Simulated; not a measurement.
# TiO2: Sb on a Ti site, part 2 of 4

Aim: put Sb on a Ti site into a supercell of TiO2, relax it, and see where its spin, its levels and any extra charge sit.

DFT PBE, scalar-relativistic, plane waves, PAW. The steps go on from the part before.

**4. The neutral defect**

The input, input.yaml:

```yaml
crystal:
  lattice:
    - [-4.5922, -4.5922, 2.9574]
    - [-4.5922, 4.5922, 2.9574]
    - [-9.1844, 0.0, -5.9148]
  atoms:
    - { symbol: Sb, position: [-0.0002254435, -0.000380636, 0.0003634036], spin: 0.2 }
    - { symbol: Ti, position: [0.2590056836, 0.2570188627, 0.7428361746] }
    - { symbol: Ti, position: [0.499623107, 0.4995032244, 0.0003127435] }
    - { symbol: Ti, position: [0.4997652002, 0.4992494309, 0.5003005108] }
    - { symbol: Ti, position: [0.7443066224, 0.7407551625, 0.2590656628] }
    - { symbol: Ti, position: [0.7480069009, 0.7506274984, 0.7502052382] }
    - { symbol: Ti, position: [-0.0003543981, -0.0004112175, 0.5002576155] }
    - { symbol: Ti, position: [0.2506868057, 0.249428213, 0.2505314226] }
    - { symbol: Ti, position: [-0.0005201437, 0.4996434777, 0.0002952137] }
    - { symbol: Ti, position: [0.2482093033, 0.7500611811, 0.7505655663] }
    - { symbol: Ti, position: [0.4995896583, -0.0006325663, 0.5001261225] }
    - { symbol: Ti, position: [0.4999652074, -0.0008208261, 0.0008984563] }
    - { symbol: Ti, position: [0.7487599509, 0.2536742932, 0.746397402] }
    - { symbol: Ti, position: [0.7508332502, 0.2489323036, 0.2500592166] }
    - { symbol: Ti, position: [-5.3057e-05, 0.4992103453, 0.5009153582] }
    - { symbol: Ti, position: [0.252771032, 0.746023277, 0.2542144885] }
    - { symbol: O, position: [0.7705506759, 0.0767625644, 0.9237810025], spin: 0.2 }
    - { symbol: O, position: [0.0214917327, 0.3266166352, 0.6740529162] }
    - { symbol: O, position: [0.27068177, 0.5784574154, 0.9247542589] }
    - { symbol: O, position: [0.2725609807, 0.5747208275, 0.4253533567] }
    - { symbol: O, position: [0.5217291654, 0.8252316493, 0.1749360981] }
    - { symbol: O, position: [0.5214076581, 0.8259243418, 0.6739070256] }
    - { symbol: O, position: [0.7709868432, 0.0758245621, 0.4244621592] }
    - { symbol: O, position: [0.0216413516, 0.3236679323, 0.1738697089] }
    - { symbol: O, position: [0.1770235277, 0.9800085495, 0.822585887], spin: 0.2 }
    - { symbol: O, position: [0.4245213993, 0.2283881767, 0.5750128381] }
    - { symbol: O, position: [0.6727970538, 0.478155582, 0.8256727314] }
    - { symbol: O, position: [0.6722481313, 0.475714122, 0.3274238511] }
    - { symbol: O, position: [0.9211522749, 0.7236234428, 0.0785769867], spin: 0.2 }
    - { symbol: O, position: [0.9237711746, 0.7274460866, 0.576311022] }
    - { symbol: O, position: [0.1739534362, 0.9765606951, 0.3265954883] }
    - { symbol: O, position: [0.4231412085, 0.2274663132, 0.0759080136] }
    - { symbol: O, position: [0.9774005154, 0.6756339832, 0.8266840223] }
    - { symbol: O, position: [0.2280130205, 0.9237153571, 0.576156405] }
    - { symbol: O, position: [0.4775553487, 0.173447749, 0.3268271507] }
    - { symbol: O, position: [0.4774929444, 0.174145071, 0.8259009087] }
    - { symbol: O, position: [0.7270486732, 0.4244767401, 0.5753830236] }
    - { symbol: O, position: [0.7282947573, 0.4209737119, 0.0759280581] }
    - { symbol: O, position: [0.977800665, 0.6728615021, 0.3266747768] }
    - { symbol: O, position: [0.2288629617, 0.9226189235, 0.0769625627], spin: 0.2 }
    - { symbol: O, position: [0.077902476, 0.2757218406, 0.9220577224], spin: 0.2 }
    - { symbol: O, position: [0.3271721985, 0.5235167494, 0.6731797167] }
    - { symbol: O, position: [0.5760749286, 0.7720218312, 0.9247465886] }
    - { symbol: O, position: [0.5747330931, 0.7707759696, 0.4257039689] }
    - { symbol: O, position: [0.8220053431, 0.0193242249, 0.1780119597], spin: 0.2 }
    - { symbol: O, position: [0.8249506405, 0.0228427124, 0.6741238652] }
    - { symbol: O, position: [0.0753638712, 0.2721654322, 0.4242107784] }
    - { symbol: O, position: [0.3261716678, 0.5212528403, 0.1750827782] }
magnetization:
  spin_polarized: true
basis:
  ecutwfc: 420
  fft_grid_basis: typed
kpoints:
  mp_grid: { grid: [2, 2, 1] }
hamiltonian:
  xc: pbe
  pseudopotentials: { kind: paw }
scf:
  occupations: { method: gaussian, width: 0.05 }
output:
  forces: true
  stress: false
  eigenvalues: true
  bader: true
  write_density: true
  volumetric_format: npy
  populations: true
```

Run with:

```sh
> dft run input.yaml --threads 4 --pin off --max-ram 10240MiB --backend cpu --events-out ev --progress --plain --runs-dir out
```

Output:

```text
Warning: RAYON_NUM_THREADS=4 ignored (pool sized by the plan → 4); use --threads N
Engine: dft, x86_64-unknown-linux-gnu
Pseudopotentials: kind: paw
Pseudopotential: Sb, paw, valence charge 15, recommended cutoff 420 eV (normal), Sb.paw
Pseudopotential: Ti, paw, valence charge 12, recommended cutoff 420 eV (normal), Ti.paw
Pseudopotential: O, paw, valence charge 6, recommended cutoff 420 eV (normal), O.paw
Functional definition: PBE
  parameter kappa = 0.804
  parameter beta = 0.06672455060314922
  exchange = pbe_x(kappa = kappa, mu = beta*pi^2/3)
  correlation = pbe_c(beta = beta)
Crystal: 48 atoms, lattice volume = 498.932 Å³
Basis set: ecut = 420 eV, 9765 PW (Γ), exchange–correlation on 96×96×150 points (8 copies of the dense FFT grid, shifted against one another)
Bands: 243, of which v1, the nominal top of the filled ones, is band 194 counted from 1 (193 counted from 0)
Symmetry: 1 space group operations
Space group: P1 (ITA 1), of the structure as read, at distance tolerance 7.9e-5 Å
Magnetic group: BNS 1.1 (UNI 1), of the structure as read, at distance tolerance 7.9e-5 Å
k-points: 4
Non-local potential: Sb, projectors of the file, l = 0: 2, l = 1: 2, l = 2: 2, l = 3: 2
Non-local potential: Ti, projectors of the file, l = 0: 3, l = 1: 2, l = 2: 3, l = 3: 1
Non-local potential: O, projectors of the file, l = 0: 2, l = 1: 2, l = 2: 1
PAW form: soft (Blöchl's): semilocal exchange-correlation on the pseudo side does not see the compensation charge
PAW one-centre angular grid: Sb, 590 points (default); XC on 64 Gauss nodes
PAW one-centre angular grid: Ti, 590 points (default); XC on 64 Gauss nodes
PAW one-centre angular grid: O, 110 points (default); XC on 64 Gauss nodes
Initial density: superposition of atomic densities (chi_scale 0.1, normalization cell, long waves kept (reshape's long-wave potential 0.16 eV rms))
Starting moments: Σ|m| = 1.4 μB on 7 of 48 sites
Initial wavefunctions: pseudopotential atomic-orbital guess
Functional: x = pbe(κ = 0.804, μ = 0.2195149727645171), c = pbe(β = 0.06672455060314922)
SCF iter   1: F=—  HF=-62192.552476 eV  |F-HF|=—  |Δ(HF+E_count)|=         —  Δρ=3.81e-2 (↑3.81e-2 ↓3.50e-2)  dr2=4.67e1  dr2_m=1.58e-1  M=0.014 μB ∫|m|=0.273 μB  β_m=0.30  ethr=3.10e-3  ⟨swp⟩=5.5  Hψ=7044  notcnv=0  defer=12
Mixer restart at iter 1: flushing history
preconditioner: auto → Kerker (q_TF=auto, 2.615 Å⁻¹)  [metal: Δε(μ)=0.035 eV  Ē_g=9.669 eV  σ=0.050 eV  W_gap=0.37  n_scr=140 (ndim 8)  ℏωp=26.7 eV  f_vac=0.000  D(μ)=15.23/eV (n_scr^D=118)]
spin=Collinear: Kerker preconditioning applied to the charge; magnetization (m = ρ↑ − ρ↓) channel mixes plain (no charge-response kernel on spin).
SCF iter   2: F=—  HF=-62189.499220 eV  |F-HF|=—  |Δ(HF+E_count)|=    3.05e0  Δρ=2.39e-2 (↑2.39e-2 ↓2.36e-2)  dr2=2.19e1  dr2_m=9.07e-2  M=0.006 μB ∫|m|=0.186 μB  β_m=0.51  ethr=3.10e-3  ⟨swp⟩=3.0  Hψ=3289  notcnv=0  defer=314
[... 1 line left out ...]
spin=Collinear: Resta preconditioning applied to the charge; magnetization (m = ρ↑ − ρ↓) channel mixes plain (no charge-response kernel on spin).
[... 19 lines left out ...]
SCF iter  22: F=—  HF=-62196.943162 eV  |F-HF|=—  |Δ(HF+E_count)|=   9.60e-9  Δρ=1.06e-6 (↑1.01e-6 ↓1.06e-6)  dr2=1.15e-8  dr2_m=2.84e-9  M=-0.003 μB ∫|m|=0.004 μB  β_m=0.97  ethr=1.18e-12  ⟨swp⟩=8.2  Hψ=8753  notcnv=0
SCF iter  23: F=—  HF=-62196.943162 eV  |F-HF|=—  |Δ(HF+E_count)|=   1.45e-8  Δρ=8.70e-7 (↑8.70e-7 ↓6.85e-7)  dr2=1.09e-8  dr2_m=1.17e-9  M=-0.002 μB ∫|m|=0.003 μB  β_m=0.99  ethr=1.18e-12  ⟨swp⟩=3.0  Hψ=4875  notcnv=0
SCF iter  24: F=-62196.943162 eV  HF=-62196.943162 eV  |F-HF|=1.20e-8  |Δ(HF+E_count)|=   8.15e-9  Δρ=8.71e-7 (↑7.92e-7 ↓8.71e-7)  dr2=1.34e-8  dr2_m=3.85e-10  M=-0.001 μB ∫|m|=0.001 μB  ethr=1.18e-12  ⟨swp⟩=3.0  Hψ=4766  notcnv=0
SCF 1 converged in 24 iterations: F = -62196.943162 eV  dr2 = 1.34e-8
WARN: the starting moments were not kept: the SCF closed with an absolute magnetisation of 1.4e-3 μB, where they sum to 1.4 μB in size (7 sites). That is at most 0.1 of that sum. Measured as dr2_m measures the in/out step, that magnetisation stands 8.4e-8 eV from none, at or under the dr2_threshold of 1.0e-7 eV: it is no larger than a step whose dr2_m would equal this threshold. The system may hold no moment; this SCF shows only that its start led to no more than that. To try another start: raise the starting moments (crystal.atoms[].spin, magnetization.per_species, magnetization.initial_magnetization, or on a non-collinear deck that types none of these the spinor_matrix: blocks that start its atoms; where the total moment is fixed, keep their sum and leave initial_magnetization as it is; typed ones take the place of any that the run laid by itself, positive ones on a crystal's lanthanoids without a Hubbard term where scf.initial_density.shell_occupations: [] is typed) or, if the notice of its spin-set hold's release reads "site moments contracting" or "site moments show no strong build", lengthen the hold (scf.mixing.spin_hold: { on: { confirm: 4 } }). Each may lead to a state that holds a moment. A second SCF, from the converged charge density, with the starting moments and any scf.initial_density.shell_occupations laid on it anew, would have followed, and was not run: the deck does not ask for one (magnetization.retry_lost_moments is false, the default). To let it run, set magnetization.retry_lost_moments: true and run the deck again, where that key's refused combinations let it; where memory then withholds it, that run's warning says so.
SCF converged after 24 iterations
Magnetization: -0.0011 μB (193.4995 up, 193.5005 down)
Absolute magnetization: 0.0015 μB (∫|ρ↑−ρ↓|, with the PAW one-centre terms)
Spin contamination: 0.0000 ħ² per cell (⟨S²⟩ above its minimum at these occupations)
Per-site moments (μB) at R_I (Å): [(-4.242167212796326e-7, 0.8180101484534863), (-7.943227900383044e-5, 0.7805852960149402), (-5.347729187207662e-5, 0.8053381720100492), (-0.00010072283332159344, 0.8006681081962262), (-8.058995998053292e-5, 0.7812389935238143), (-4.825829254273619e-5, 0.8043977062228113), (-4.7469246819994756e-5, 0.8047521389741259), (-4.812256222406242e-5, 0.8038329055455194), (-5.2343157716718934e-5, 0.8051273415216891), (-6.132810370672586e-5, 0.800218449351726), (-7.648237072491984e-5, 0.8024145346586689), (-3.4291887284721554e-5, 0.8026599294182247), (-3.749449081695425e-5, 0.7908982975218325), (-6.207500637883667e-5, 0.8005061956062325), (-4.199231026795197e-5, 0.8000552884054057), (-3.7495500490186214e-5, 0.7902447279271033), (1.7880204692420396e-6, 0.8026599294182247), (5.096069693552495e-6, 0.8000552884054057), (5.961506652346184e-6, 0.8037196061594751), (5.428090497826705e-6, 0.7902447279271033), (4.738824281777014e-6, 0.800207410221177), (6.675726591930649e-6, 0.8033785029389591), (6.853957456382974e-6, 0.8036112364441683), (5.617060395608406e-6, 0.8005061956062325), (4.092300693844454e-6, 0.8091496842352716), (8.135579352077586e-6, 0.7805852960149402), (5.599941630024579e-6, 0.8053137105767195), (5.02058714577282e-6, 0.7821941668941118), (2.8522720857965083e-6, 0.8098444230810027), (5.398066125952598e-6, 0.8051015240177761), (5.593744936701909e-6, 0.8047521389741259), (5.731723598236541e-6, 0.8053381720100492), (5.596045814680699e-6, 0.800218449351726), (6.792198392287234e-6, 0.8033815121335425), (6.670507050660949e-6, 0.8024145346586689), (4.738861201944516e-6, 0.8066569930133322), (5.442882905474279e-6, 0.7908982975218325), (5.926436832974759e-6, 0.8039605468275819), (5.125476631691389e-6, 0.8054958952046075), (1.8657305446989934e-6, 0.8029592640299914), (2.846986628688042e-6, 0.8095710233257851), (5.000147993958862e-6, 0.7825732566523567), (5.742090931622645e-6, 0.8043977062228113), (8.24838155729632e-6, 0.7812389935238143), (4.125842712116042e-6, 0.8083032793269597), (5.590789904658318e-6, 0.8060327677144583), (5.393753612059292e-6, 0.8055199382985518), (5.598578839339092e-6, 0.8038329055455194)]
Free energy (F): -62196.943162 eV
Harris-Foulkes:  -62196.943162 eV  (|F-HF|=1.20e-8)
Internal energy: -62196.921578 eV  (E = F + TS)
E sigma→0 (E₀):  -62196.932370 eV
Entropy (-TS):   -0.021583 eV (-0.450 meV/atom)
Fermi energy:    11.384837 eV
--- Per-component energies (eV) ---
  E_band       = -2992.883579
  E_kinetic    = 9930.849030
  E_local      = -25065.464075  (includes V_loc(G=0)·N_el)
  E_nonlocal   = 1945.817272
  E_hartree    = 9660.503223
  E_xc         = -3985.130326
  E_vxc        = -4970.397471  (∫ρ·V_xc dr)
  E_paw        = -25320.184459  (= ΣΔE_a)
  E_vpaw       = -4154.775389  (= ΣTr[D̂ρ^β])
  E_aug_tail   = 0.080758  (compensation charges beyond the density's cutoff)
  E_ewald      = -29363.393002
  E_smearing   = -0.021583  (= −TS)
  E_closure    = 0.000000  (closes the sum)
  Σ components = -62196.943162   (vs F -62196.943162, Δ=0.00e0)
--- Forces (eV/Å), atoms counted from 1 ---
  atom   1  Sb     0.01062412     0.00404036     0.00071798
  atom   2  Ti    -0.00032470     0.01074592     0.01796285
  atom   3  Ti     0.00599670     0.00096624     0.00493432
  atom   4  Ti    -0.01093405     0.00923193    -0.00572119
  atom   5  Ti    -0.00322374     0.00113817    -0.01989434
  atom   6  Ti     0.00053618    -0.01030202     0.00642610
  atom   7  Ti     0.00082611    -0.00167322    -0.00775826
  atom   8  Ti    -0.00335918     0.01429997    -0.00295339
  atom   9  Ti     0.00252131    -0.00051576     0.00708834
  atom  10  Ti    -0.01435572     0.01312611    -0.03442238
  atom  11  Ti    -0.01126079     0.00464086    -0.01122495
  atom  12  Ti     0.00673767     0.00405989    -0.00106198
  atom  13  Ti    -0.00343335    -0.00480884     0.02897708
  atom  14  Ti     0.00546057    -0.01008940     0.03855461
  atom  15  Ti    -0.00237607     0.00195619     0.00155829
  atom  16  Ti     0.01310724     0.01297208    -0.03089095
  atom  17  O     -0.02368087    -0.01624175    -0.00064440
  atom  18  O     -0.00817319    -0.01060223    -0.01395579
  atom  19  O      0.00068844    -0.00304795     0.00364128
  atom  20  O     -0.00180872    -0.00071825     0.00397990
  atom  21  O     -0.00880699    -0.00593335     0.00650552
  atom  22  O     -0.00527093     0.00487438     0.00793917
  atom  23  O      0.00318008    -0.00090902    -0.00605622
  atom  24  O     -0.00512252     0.00358631    -0.00911509
  atom  25  O     -0.00521025     0.00896390    -0.00179629
  atom  26  O      0.00751413     0.00164294    -0.02258568
  atom  27  O     -0.00528930     0.00424472     0.00053724
  atom  28  O     -0.01536968     0.00017289     0.01914398
  atom  29  O     -0.00157115     0.01609968     0.00061821
  atom  30  O     -0.00613484     0.01065356     0.00248796
  atom  31  O      0.00339983     0.00007133    -0.00197824
  atom  32  O     -0.00350760    -0.00205850    -0.00398768
  atom  33  O     -0.00041416    -0.00879738     0.00683485
  atom  34  O     -0.00009130    -0.00281106     0.00623846
  atom  35  O      0.01346226    -0.00517610    -0.00124170
  atom  36  O      0.00601761    -0.00079112    -0.00128651
  atom  37  O      0.00332520     0.00419829    -0.00059375
  atom  38  O     -0.00084624     0.00208406    -0.00510058
  atom  39  O      0.00987140     0.00765670     0.01139538
  atom  40  O      0.01142955     0.00227149    -0.00563276
  atom  41  O     -0.00118083    -0.01158290     0.00259002
  atom  42  O      0.02092148    -0.00239548    -0.01805099
  atom  43  O      0.00221019     0.00320670     0.00300609
  atom  44  O      0.00357050    -0.01188292     0.02544971
  atom  45  O      0.00582978    -0.01206562     0.00115747
  atom  46  O     -0.00731527    -0.00360197     0.00309860
  atom  47  O      0.00549098    -0.01400935    -0.00082166
  atom  48  O      0.00634230    -0.00688806    -0.00406849
  max |Σ_I F_I| component: 2.43e-6 eV/Å
--- Band table (eV; the first three rows and the last of 8) ---
[... 4 lines left out ...]
--- Löwdin populations: 48 sites ---
  site symbol       q [e]    m [muB]
     0     Sb     12.7656    -0.0000
     1     Ti     10.6427    -0.0001
     2     Ti     10.6456    -0.0001
     3     Ti     10.6568    -0.0002
     4     Ti     10.6427    -0.0001
     5     Ti     10.6433    -0.0001
     6     Ti     10.6431    -0.0001
     7     Ti     10.6435    -0.0001
     8     Ti     10.6463    -0.0001
     9     Ti     10.6431    -0.0001
    10     Ti     10.6408    -0.0001
    11     Ti     10.6413    -0.0001
    12     Ti     10.6432    -0.0001
    13     Ti     10.6433    -0.0001
    14     Ti     10.6459    -0.0001
    15     Ti     10.6434    -0.0001
    16      O      6.7327     0.0000
    17      O      6.6466     0.0000
    18      O      6.6530     0.0000
    19      O      6.6357     0.0000
    20      O      6.6513     0.0000
    21      O      6.6488     0.0000
    22      O      6.6480     0.0000
    23      O      6.6526     0.0000
    24      O      6.7421     0.0000
    25      O      6.6207     0.0000
    26      O      6.6506     0.0000
    27      O      6.6256     0.0000
    28      O      6.7461     0.0000
    29      O      6.6513     0.0000
    30      O      6.6503     0.0000
    31      O      6.6498     0.0000
    32      O      6.6525     0.0000
    33      O      6.6478     0.0000
    34      O      6.6483     0.0000
    35      O      6.6525     0.0000
    36      O      6.6355     0.0000
    37      O      6.6527     0.0000
    38      O      6.6482     0.0000
    39      O      6.7328     0.0000
    40      O      6.7463     0.0000
    41      O      6.6259     0.0000
    42      O      6.6498     0.0000
    43      O      6.6212     0.0000
    44      O      6.7418     0.0000
    45      O      6.6503     0.0000
    46      O      6.6512     0.0000
    47      O      6.6505     0.0000
  spilling = 0.003506 (of n_electrons = 387.000000)
--- Bader charges: 48 sites ---
  site symbol  charge [e]  shift [e]    m [muB]
     0     Sb      2.9373     0.0164     0.0000
     1     Ti      2.2652     0.0042    -0.0001
     2     Ti      2.2671     0.0037    -0.0001
     3     Ti      2.2599     0.0041    -0.0001
     4     Ti      2.2653     0.0042    -0.0001
     5     Ti      2.2698     0.0037    -0.0001
     6     Ti      2.2708     0.0038    -0.0001
     7     Ti      2.2696     0.0037    -0.0001
     8     Ti      2.2692     0.0039    -0.0001
     9     Ti      2.2723     0.0040    -0.0001
    10     Ti      2.2734     0.0039    -0.0001
    11     Ti      2.2703     0.0038     0.0000
    12     Ti      2.2699     0.0039    -0.0001
    13     Ti      2.2722     0.0039    -0.0001
    14     Ti      2.2685     0.0039    -0.0001
    15     Ti      2.2700     0.0039    -0.0001
    16      O     -1.1932     0.0038     0.0000
    17      O     -1.1449     0.0019     0.0000
    18      O     -1.1513     0.0019     0.0000
    19      O     -1.1443     0.0022     0.0000
    20      O     -1.1483     0.0019     0.0000
    21      O     -1.1458     0.0019     0.0000
    22      O     -1.1452     0.0019     0.0000
    23      O     -1.1510     0.0019     0.0000
    24      O     -1.1956     0.0038     0.0000
    25      O     -1.1353     0.0024     0.0000
    26      O     -1.1481     0.0019     0.0000
    27      O     -1.1390     0.0024     0.0000
    28      O     -1.1972     0.0038     0.0000
    29      O     -1.1483     0.0019     0.0000
    30      O     -1.1481     0.0019     0.0000
    31      O     -1.1483     0.0019     0.0000
    32      O     -1.1506     0.0019     0.0000
    33      O     -1.1450     0.0019     0.0000
    34      O     -1.1455     0.0019     0.0000
    35      O     -1.1503     0.0019     0.0000
    36      O     -1.1438     0.0022     0.0000
    37      O     -1.1511     0.0019     0.0000
    38      O     -1.1471     0.0019     0.0000
    39      O     -1.1930     0.0038     0.0000
    40      O     -1.1973     0.0038     0.0000
    41      O     -1.1390     0.0024     0.0000
    42      O     -1.1483     0.0019     0.0000
    43      O     -1.1359     0.0024     0.0000
    44      O     -1.1956     0.0038     0.0000
    45      O     -1.1480     0.0019     0.0000
    46      O     -1.1482     0.0019     0.0000
    47      O     -1.1480     0.0019     0.0000
  estimated error of the sums over rays = 5.8e-4 e
```

Wall time 4.7 min (4 threads of Intel Xeon Platinum 8259CL at 2.50GHz (Skylake/Cascade Lake), shared host); peak memory 2.7 GiB.

Density of the defect cell less that of the perfect one in a lattice plane of the grid's cell (edges 7.14 and 10.92 Å, at 0.019 of the third edge), which holds Sb and Ti and O.

Ten even steps from '0' (-0.62 e/Å³) to '9' (10.18 e/Å³):
```
1000000000000000
0000000000000000
0000000000000000
0000000000000000
0000000000000000
0000000000000000
0000000000000000
0000000000000000
0000000000000000
0000000000000000
0000000000000000
0000000000000000
0000000000000000
0000000000000000
0000000000000000
0000000000000100
0000000000000000
0000000000000000
0000000000000000
9100000000000001
```
Columns run along the first of these edges and rows up along the second, over one cell in 16 and 20 even steps from the bottom left corner. Atoms in the plane (fractional): Sb at (1.00, 0.00), Ti at (1.00, 0.50), Ti at (0.50, 0.50), Ti at (0.50, 0.00), O at (0.82, 0.18), O at (0.82, 0.67).

[end of part 2 of 4]
